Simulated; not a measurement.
# CoF (triplet): the correlation ladder, def2-SVP

How much of the correlation energy of CoF (triplet) does each wave-function method recover here?

Computed with an electronic-structure code, Gaussian basis. Level: def2-SVP, core rule «outside noble gas», up to 10 orbitals frozen.

To be run: UHF; CCSD(T) on ROHF; CCSD(T) on UHF; CISD; CCSDT(Q) on UHF; CASSCF and MRCISD+Q, 16 electrons in 10 orbitals; CASSCF and NEVPT2, 16 electrons in 10 orbitals.

21 further runs of the same task are left out: 4 for a known fault of the program, 9 that didn't finish, 8 set aside as unsound or not needed.

### Step 1. The system

The geometry is a PBE0/def2-TZVP stationary point (not a proven minimum).

2 atoms, charge 0, spin multiplicity 3.

Atoms are counted from 1 here; the program's logs count them from 0.

Bond lengths: Co1–F2 1.746 Å.

In the tables R marks a restricted open-shell determinant and U an unrestricted one; 'valence' is the active space of 16 electrons in 10 orbitals; energies count from the table's Hartree-Fock row.

### Step 2. UHF

Input file in.yaml:

```yaml
crystal:
  periodic: [false, false, false]
  atoms:
    - {symbol: Co, position_ang: [0.000000, 0.000000, 0.000000]}
    - {symbol: F, position_ang: [0.000000, 0.000000, 1.746400]}
basis:
  gaussian: {orbitals: def2-SVP}
magnetization: {spin_polarized: true, initial_magnetization: 2}
hamiltonian: {xc: hf}
output: {orbitals: {seedname: orbitals}}
```

Launch:

```sh
> dft run in.yaml --threads 1 --pin off --events-out ev --progress --plain --max-ram 2393MiB
```

The log of the run:

```text
Functional definition: HF
  name "HF"
  cite "Fock, Z. Phys. 61, 126 (1930) doi:10.1007/BF01340294"
  parent pbe
  exchange = exact_x
  correlation = 0
462 factors; integrals over basis functions are off by at most 6.0e-4 eV
mean field evaluation 1: about -40280.7846 eV, gradient 3.5e1 eV
mean field evaluation 2: about -40280.8761 eV, gradient 3.5e1 eV
mean field evaluation 4: about -40285.2165 eV, gradient 3.6e0 eV
mean field evaluation 8: about -40285.6249 eV, gradient 1.6e0 eV
mean field evaluation 16: about -40288.3033 eV, gradient 7.9e-1 eV
mean field evaluation 32: about -40288.6590 eV, gradient 6.8e-1 eV
mean field evaluation 64: about -40286.3500 eV, gradient 3.7e0 eV
mean field evaluation 96: about -40288.4188 eV, gradient 1.3e0 eV
mean field evaluation 128: about -40288.4530 eV, gradient 6.1e-1 eV
mean field evaluation 160: about -40284.3427 eV, gradient 2.5e1 eV
mean field evaluation 192: about -40288.6006 eV, gradient 8.1e-2 eV
mean field evaluation 224: about -40285.7162 eV, gradient 1.6e1 eV
mean field evaluation 256: about -40287.4199 eV, gradient 9.6e-2 eV
mean field evaluation 288: about -40288.6282 eV, gradient 8.4e-1 eV
mean field evaluation 320: about -40286.7375 eV, gradient 4.8e0 eV
mean field evaluation 352: about -40286.3497 eV, gradient 1.8e0 eV
mean field -40288.66394793 eV, -1480.5810914492 hartree, gradient 3.0e-6 eV, S^2 2.975977; 8 other end points of the search recorded, 0 dependent functions left out
reference -40288.66394793 eV, -1480.5810914492 hartree; 19, 17 occupied and 26, 28 virtual orbitals, 462 factors
Total energy: -40288.66394793 eV, -1480.5810914492 hartree
```

Run time: 2.5 s. Hardware: 1 thread of Arm Neoverse V2, shared host.

From the report: ⟨S²⟩ of the determinant 2.976 (pure triplet: 2.00). The determinant is far from a pure spin state, so its energy mixes those of several spin states (harmless only where they are near-degenerate, as at dissociation).

### Step 3. CCSD(T) on ROHF

Input file in.yaml:

```yaml
crystal:
  periodic: [false, false, false]
  atoms:
    - {symbol: Co, position_ang: [0.000000, 0.000000, 0.000000]}
    - {symbol: F, position_ang: [0.000000, 0.000000, 1.746400]}
basis:
  gaussian: {orbitals: def2-SVP}
magnetization: {spin_polarized: false, initial_magnetization: 2}
correlation: {method: ccsd_t, electrons: outside_noble_gas}
```

Same command.

The log of the run, cut to the lines that bear on the results:

```text
Functional definition: HF
  name "HF"
  cite "Fock, Z. Phys. 61, 126 (1930) doi:10.1007/BF01340294"
  parent pbe
[...]
462 factors; integrals over basis functions are off by at most 6.0e-4 eV
[...]
mean field -40286.29663664 eV, -1480.4940943640 hartree, gradient 1.8e-6 eV, S^2 2.000000; 32 other end points of the search recorded, 0 dependent functions left out
[...]
determinant -40286.29663664 eV, -1480.4940943640 hartree, with singles and doubles -40297.41244988 eV, -1480.9025929659 hartree
determinant -40286.27677164 eV, -1480.4933643384 hartree, with singles and doubles -40296.52592641 eV, -1480.8700138292 hartree
determinant -40286.24982615 eV, -1480.4923741100 hartree, with singles and doubles -40297.21590262 eV, -1480.8953699873 hartree
determinant -40286.15387497 eV, -1480.4888479693 hartree, with singles and doubles -40296.82135349 eV, -1480.8808705742 hartree
[...]
determinant -40285.95200285 eV, -1480.4814293057 hartree, with singles and doubles -40297.71550693 eV, -1480.9137301071 hartree
determinant -40285.91031316 eV, -1480.4798972378 hartree, with singles and doubles -40297.14947136 eV, -1480.8929286836 hartree
[...]
unrestricted determinant -40288.66394793 eV, -1480.5810914492 hartree, S^2 2.9760
10 core orbitals not correlated: weight in the atoms' cores, before any rotation towards them, 0.999 or more for the frozen orbitals, at most 0.000 for the correlated occupied ones
reference -40286.29663664 eV, -1480.4940943640 hartree; 9, 7 occupied and 26, 28 virtual orbitals, 462 factors
second order -11.10358731 eV of doubles, -0.02098803 eV of singles
cycle   1  -11.47601595 eV  change    3.7e-6 eV  update   5.5e-6
perturbative correction -0.00055085 eV, -0.0000202434 hartree
WARN: the results are in doubt because among natural orbitals the method converges to other amplitudes
Total energy: -40297.77320344 eV, -1480.9158504148 hartree
In doubt: among natural orbitals the method converges to other amplitudes
```

Run time: 27 s. Hardware: 1 thread of Arm Neoverse V2, shared host.

From the report: correlation -11.4766 eV; T1 0.201; largest double amplitude 0.05. Mind the lines of doubt at the end of the log.

### Step 4. CCSD(T) on UHF

Edit in.yaml of step 3 so:

```diff
@@ -7,3 +7,3 @@
   gaussian: {orbitals: def2-SVP}
-magnetization: {spin_polarized: false, initial_magnetization: 2}
+magnetization: {spin_polarized: true, initial_magnetization: 2}
 correlation: {method: ccsd_t, electrons: outside_noble_gas}
```

Same command.

The log of the run, cut to the lines that bear on the results:

```text
Functional definition: HF
  name "HF"
  cite "Fock, Z. Phys. 61, 126 (1930) doi:10.1007/BF01340294"
  parent pbe
[...]
462 factors; integrals over basis functions are off by at most 6.0e-4 eV
[...]
mean field -40288.66394793 eV, -1480.5810914492 hartree, gradient 2.4e-6 eV, S^2 2.975977; 19 other end points of the search recorded, 0 dependent functions left out
determinant -40288.66394793 eV, -1480.5810914492 hartree, with singles and doubles -40297.92041576 eV, -1480.9212603677 hartree
determinant -40288.60083953 eV, -1480.5787722581 hartree, with singles and doubles -40297.84486221 eV, -1480.9184838257 hartree
determinant -40288.31883022 eV, -1480.5684086073 hartree, with singles and doubles -40297.73222221 eV, -1480.9143443822 hartree
determinant -40287.23198289 eV, -1480.5284677044 hartree, with singles and doubles -40297.08722643 eV, -1480.8906412247 hartree
[...]
determinant -40288.66394793 eV, -1480.5810914492 hartree, with singles and doubles -40297.96778513 eV, -1480.9230011601 hartree
determinant -40288.60083953 eV, -1480.5787722581 hartree, with singles and doubles -40297.89202111 eV, -1480.9202168837 hartree
determinant -40288.31883022 eV, -1480.5684086073 hartree, with singles and doubles -40297.81038711 eV, -1480.9172168895 hartree
10 core orbitals not correlated: weight in the atoms' cores, before any rotation towards them, 0.999 or more for the frozen orbitals, at most 0.000 for the correlated occupied ones
reference -40288.66394793 eV, -1480.5810914492 hartree; 9, 7 occupied and 26, 28 virtual orbitals, 462 factors
second order -8.99696095 eV of doubles, -0.00000000 eV of singles
cycle   1  -9.30383777 eV  change   -5.7e-7 eV  update   6.7e-6
perturbative correction -0.19332511 eV, -0.0071045669 hartree
WARN: the results are in doubt because among natural orbitals the method converges to other amplitudes
Total energy: -40298.16111082 eV, -1480.9301057479 hartree
In doubt: among natural orbitals the method converges to other amplitudes
```

Wall time 23 s (1 thread of Arm Neoverse V2, shared host).

From the report: ⟨S²⟩ of the determinant 2.976 (pure triplet: 2.00); correlation -9.4972 eV; T1 0.048; largest double amplitude 0.04. The determinant is far from a pure spin state, so its energy mixes those of several spin states (harmless only where they are near-degenerate, as at dissociation). The program marks this result as in doubt; its last lines say why.

### Step 5. CISD

Input file in.yaml:

```yaml
crystal:
  periodic: [false, false, false]
  atoms:
    - {symbol: Co, position_ang: [0.000000, 0.000000, 0.000000]}
    - {symbol: F, position_ang: [0.000000, 0.000000, 1.746400]}
basis:
  gaussian: {orbitals: def2-SVP}
magnetization: {spin_polarized: false, initial_magnetization: 2}
correlation: {active_space: {ras: {orbitals: [7, 2, 26], electrons: 16, max_holes: 2, max_particles: 2}, fixed_orbitals: true}}
```

The command is unchanged.

The log of the run, cut to the lines that bear on the results:

```text
Functional definition: HF
  name "HF"
  cite "Fock, Z. Phys. 61, 126 (1930) doi:10.1007/BF01340294"
  parent pbe
[...]
462 factors; integrals over basis functions are off by at most 6.0e-4 eV
[...]
mean field -40286.29663664 eV, -1480.4940943640 hartree, gradient 3.0e-6 eV, S^2 2.000000; 20 other end points of the search recorded, 0 dependent functions left out
reference -40286.29663664 eV, -1480.4940943640 hartree; 19, 17 occupied and 26, 28 virtual orbitals, 462 factors
state -40296.38219788 eV, -1480.8647319032 hartree
Total energy: -40296.38219788 eV, -1480.8647319032 hartree
```

It took 15 s on 1 thread of Arm Neoverse V2, shared host.

From the report: 142,886 determinants.

### Step 6. CCSDT(Q) on UHF

Input file in.yaml:

```yaml
crystal:
  periodic: [false, false, false]
  atoms:
    - {symbol: Co, position_ang: [0.000000, 0.000000, 0.000000]}
    - {symbol: F, position_ang: [0.000000, 0.000000, 1.746400]}
basis:
  gaussian: {orbitals: def2-SVP}
magnetization: {spin_polarized: true, initial_magnetization: 2}
correlation: {method: ccsdt_q, electrons: outside_noble_gas}
```

Same command.

The log of the run, cut to the lines that bear on the results:

```text
Functional definition: HF
  name "HF"
  cite "Fock, Z. Phys. 61, 126 (1930) doi:10.1007/BF01340294"
  parent pbe
[...]
780 factors; integrals over basis functions are off by at most 9.2e-8 eV
[...]
mean field -40288.66412736 eV, -1480.5810980430 hartree, gradient 2.9e-6 eV, S^2 2.975977; 18 other end points of the search recorded, 0 dependent functions left out
determinant -40288.66412736 eV, -1480.5810980430 hartree, with singles and doubles -40297.92065407 eV, -1480.9212691255 hartree
determinant -40288.60101943 eV, -1480.5787788696 hartree, with singles and doubles -40297.84510096 eV, -1480.9184925999 hartree
determinant -40288.31900746 eV, -1480.5684151207 hartree, with singles and doubles -40297.73245960 eV, -1480.9143531061 hartree
determinant -40287.23215481 eV, -1480.5284740224 hartree, with singles and doubles -40297.08746272 eV, -1480.8906499082 hartree
[...]
determinant -40288.60101943 eV, -1480.5787788696 hartree, with singles and doubles -40297.89226114 eV, -1480.9202257043 hartree
determinant -40288.31900746 eV, -1480.5684151207 hartree, with singles and doubles -40297.81062612 eV, -1480.9172256727 hartree
10 core orbitals not correlated: weight in the atoms' cores, before any rotation towards them, 0.999 or more for the frozen orbitals, at most 0.000 for the correlated occupied ones
reference -40288.66412736 eV, -1480.5810980430 hartree; 9, 7 occupied and 26, 28 virtual orbitals, 780 factors
second order -8.99703408 eV of doubles, -0.00000000 eV of singles
cycle   1  -8.89102759 eV  change    1.1e-1 eV  update   9.6e-2
[...]
cycle  27  -9.56813727 eV  change   -2.5e-7 eV  update   1.7e-7
perturbative correction -0.03284612 eV, -0.0012070726 hartree
WARN: the results are in doubt because among natural orbitals the method converges to other amplitudes
Total energy: -40298.26511075 eV, -1480.9339276748 hartree
In doubt: among natural orbitals the method converges to other amplitudes
```

It took 2.7 min on 1 thread of Arm Neoverse V2, shared host; peak memory 1.1 GiB.

From the report: ⟨S²⟩ of the determinant 2.976 (pure triplet: 2.00); correlation -9.6010 eV; T1 0.034; largest double amplitude 0.25. The determinant is far from a pure spin state, so its energy mixes those of several spin states (harmless only where they are near-degenerate, as at dissociation). Mind the lines of doubt at the end of the log.

### Step 7. CASSCF and MRCISD+Q, 16 electrons in 10 orbitals

Input file in.yaml:

```yaml
crystal:
  periodic: [false, false, false]
  atoms:
    - {symbol: Co, position_ang: [0.000000, 0.000000, 0.000000]}
    - {symbol: F, position_ang: [0.000000, 0.000000, 1.746400]}
basis:
  gaussian: {orbitals: def2-SVP}
magnetization: {spin_polarized: false, initial_magnetization: 2}
correlation: {method: fic_mrcisd_q, electrons: outside_noble_gas, active_space: {window: {electrons: 16, orbitals: 10}, shells: [{species: Co, l: s, shell: 4}, {species: Co, l: d, shell: 3}, {species: F, l: s, shell: 2}, {species: F, l: p, shell: 2}]}}
```

The command is unchanged.

The log of the run, cut to the lines that bear on the results:

```text
Functional definition: HF
  name "HF"
  cite "Fock, Z. Phys. 61, 126 (1930) doi:10.1007/BF01340294"
  parent pbe
[...]
780 factors; integrals over basis functions are off by at most 9.2e-8 eV
[...]
mean field -40286.29682814 eV, -1480.4941014016 hartree, gradient 2.3e-6 eV, S^2 2.000000; 20 other end points of the search recorded, 0 dependent functions left out
reference -40286.29682814 eV, -1480.4941014016 hartree; 19, 17 occupied and 26, 28 virtual orbitals, 780 factors
state -40288.40749380 eV, -1480.5716669338 hartree
contracted CI cycle   1: correlation 0.00000000 eV, 0.0000000000 hartree, residual 3.84e1 eV
contracted CI cycle   2: correlation -8.47410165 eV, -0.3114174917 hartree, residual 4.22e0 eV
contracted CI cycle   3: correlation -8.67100714 eV, -0.3186536350 hartree, residual 1.35e0 eV
contracted CI cycle   4: correlation -8.69101142 eV, -0.3193887788 hartree, residual 3.43e-1 eV
contracted CI cycle   5: correlation -8.69234732 eV, -0.3194378720 hartree, residual 9.19e-2 eV
contracted CI cycle   6: correlation -8.69244012 eV, -0.3194412825 hartree, residual 2.53e-2 eV
contracted CI cycle   7: correlation -8.69244716 eV, -0.3194415410 hartree, residual 7.53e-3 eV
contracted CI cycle   8: correlation -8.69244778 eV, -0.3194415640 hartree, residual 2.18e-3 eV
contracted CI cycle   9: correlation -8.69244784 eV, -0.3194415661 hartree, residual 5.74e-4 eV
state -40288.40749380 eV, -1480.5716669338 hartree; corrected -40297.69929854 eV, -1480.9131344597 hartree
Total energy: -40297.69929854 eV, -1480.9131344597 hartree
Checks for a lower state left out: starts, orbital_swaps
```

Run time: 10 s. Hardware: 1 thread of Arm Neoverse V2, shared host; peak memory 0.54 GiB.

From the report: 1,008 determinants; active occupations 2.00, 2.00, 2.00, 2.00, 1.90, 1.90, 1.30, 1.10, 1.10, 0.70.

### Step 8. CASSCF and NEVPT2, 16 electrons in 10 orbitals

Input file in.yaml:

```yaml
crystal:
  periodic: [false, false, false]
  atoms:
    - {symbol: Co, position_ang: [0.000000, 0.000000, 0.000000]}
    - {symbol: F, position_ang: [0.000000, 0.000000, 1.746400]}
basis:
  gaussian: {orbitals: def2-SVP}
magnetization: {spin_polarized: false, initial_magnetization: 2}
correlation: {method: sc_nevpt2, electrons: outside_noble_gas, active_space: {window: {electrons: 16, orbitals: 10}, shells: [{species: Co, l: s, shell: 4}, {species: Co, l: d, shell: 3}, {species: F, l: s, shell: 2}, {species: F, l: p, shell: 2}]}}
```

The command is unchanged.

The log of the run, cut to the lines that bear on the results:

```text
Functional definition: HF
  name "HF"
  cite "Fock, Z. Phys. 61, 126 (1930) doi:10.1007/BF01340294"
  parent pbe
[...]
780 factors; integrals over basis functions are off by at most 9.2e-8 eV
[...]
mean field -40286.29682814 eV, -1480.4941014016 hartree, gradient 2.3e-6 eV, S^2 2.000000; 20 other end points of the search recorded, 0 dependent functions left out
reference -40286.29682814 eV, -1480.4941014016 hartree; 19, 17 occupied and 26, 28 virtual orbitals, 780 factors
state -40288.40749380 eV, -1480.5716669338 hartree
state -40288.40749380 eV, -1480.5716669338 hartree; corrected -40296.29201275 eV, -1480.8614176610 hartree
Total energy: -40296.29201275 eV, -1480.8614176610 hartree
Checks for a lower state left out: starts, orbital_swaps
```

It took 7.5 s on 1 thread of Arm Neoverse V2, shared host.

From the report: 1,008 determinants; active occupations 2.00, 2.00, 2.00, 2.00, 1.90, 1.90, 1.30, 1.10, 1.10, 0.70.

### Step 9. How many determinants matter

Natural occupations of the CASSCF valence state about the gap (report; correlated orbitals 5 to 10): 1.897, 1.897, 1.301, 1.103, 1.103, 0.700. The count of effectively unpaired electrons, Σ n²(2 − n)², is 3.69; a single determinant of this spin has 2.

### Step 10. The ladder

No level here is safe as a reference; UCCSDT(Q) serves as a yardstick only. Rows without a time come out of other runs: HF, MP2 and CCSD of CCSD(T), CCSDT of CCSDT(Q), CASSCF and MRCISD of the multireference runs.

Differences are taken before rounding.

```
          method  energy from the lowest ROHF (meV)  from UCCSDT(Q) (meV)     time
             ROHF                               0.0              +11968.5         
             UHF                           -2367.3               +9601.2         
            RMP2                          -11124.6                +843.9         
            UMP2                          -11364.3                +604.2         
            CISD                          -10085.6               +1882.9     15 s
           RCCSD                          -11476.0                +492.5         
           UCCSD                          -11671.1                +297.3         
        RCCSD(T)                          -11476.6                +491.9     27 s
        UCCSD(T)                          -11864.5                +104.0     23 s
          UCCSDT                          -11935.6                 +32.8         
       UCCSDT(Q)                          -11968.5                     0  2.7 min
  CASSCF valence                           -2110.9               +9857.6         
  NEVPT2 valence                           -9995.4               +1973.1    7.5 s
  MRCISD valence                          -10803.3               +1165.2         
MRCISD+Q valence                          -11402.7                +565.8     10 s
```

Among the levels timed on like hardware and quicker than the yardstick, those that no quicker one beats, quickest first: NEVPT2 valence (7.5 s, +1973.1 meV); MRCISD+Q valence (10 s, +565.8 meV); UCCSD(T) (23 s, +104.0 meV).

The program flags RCCSD(T), UCCSD(T), UCCSDT(Q) as in doubt (see the logs), so the zero of the table is itself unsure.

With the free atoms at the same levels and basis (separate runs), the atomisation energy is 3.547 eV at UCCSDT(Q), 3.164 eV at RCCSD(T), 3.449 eV at UCCSD(T), 0.228 eV at ROHF.

### Step 11. Outcome

```
                       quantity        value
  UCCSDT(Q) from the ROHF energy  -11.9685 eV
            RMP2 from UCCSDT(Q)   +843.9 meV
            UMP2 from UCCSDT(Q)   +604.2 meV
           RCCSD from UCCSDT(Q)   +492.5 meV
        RCCSD(T) from UCCSDT(Q)   +491.9 meV
        UCCSD(T) from UCCSDT(Q)   +104.0 meV
  NEVPT2 valence from UCCSDT(Q)  +1973.1 meV
MRCISD+Q valence from UCCSDT(Q)   +565.8 meV
                  T1 diagnostic        0.201
 effectively unpaired electrons         3.69
```

In words: RCCSD(T) misses by +491.9 meV, 4.1 % of the correlation energy. CCSD(T) misses by +491.9 meV on the restricted determinant and by +104.0 meV on the unrestricted one; the two need not hold the same state or core. The occupations show strong static correlation (3.7 unpaired electrons where one determinant has 2). Warnings: spin contamination; large T1 diagnostic.

With open shells the CI space here admits some triples and quadruples, so it is larger than plain CISD.
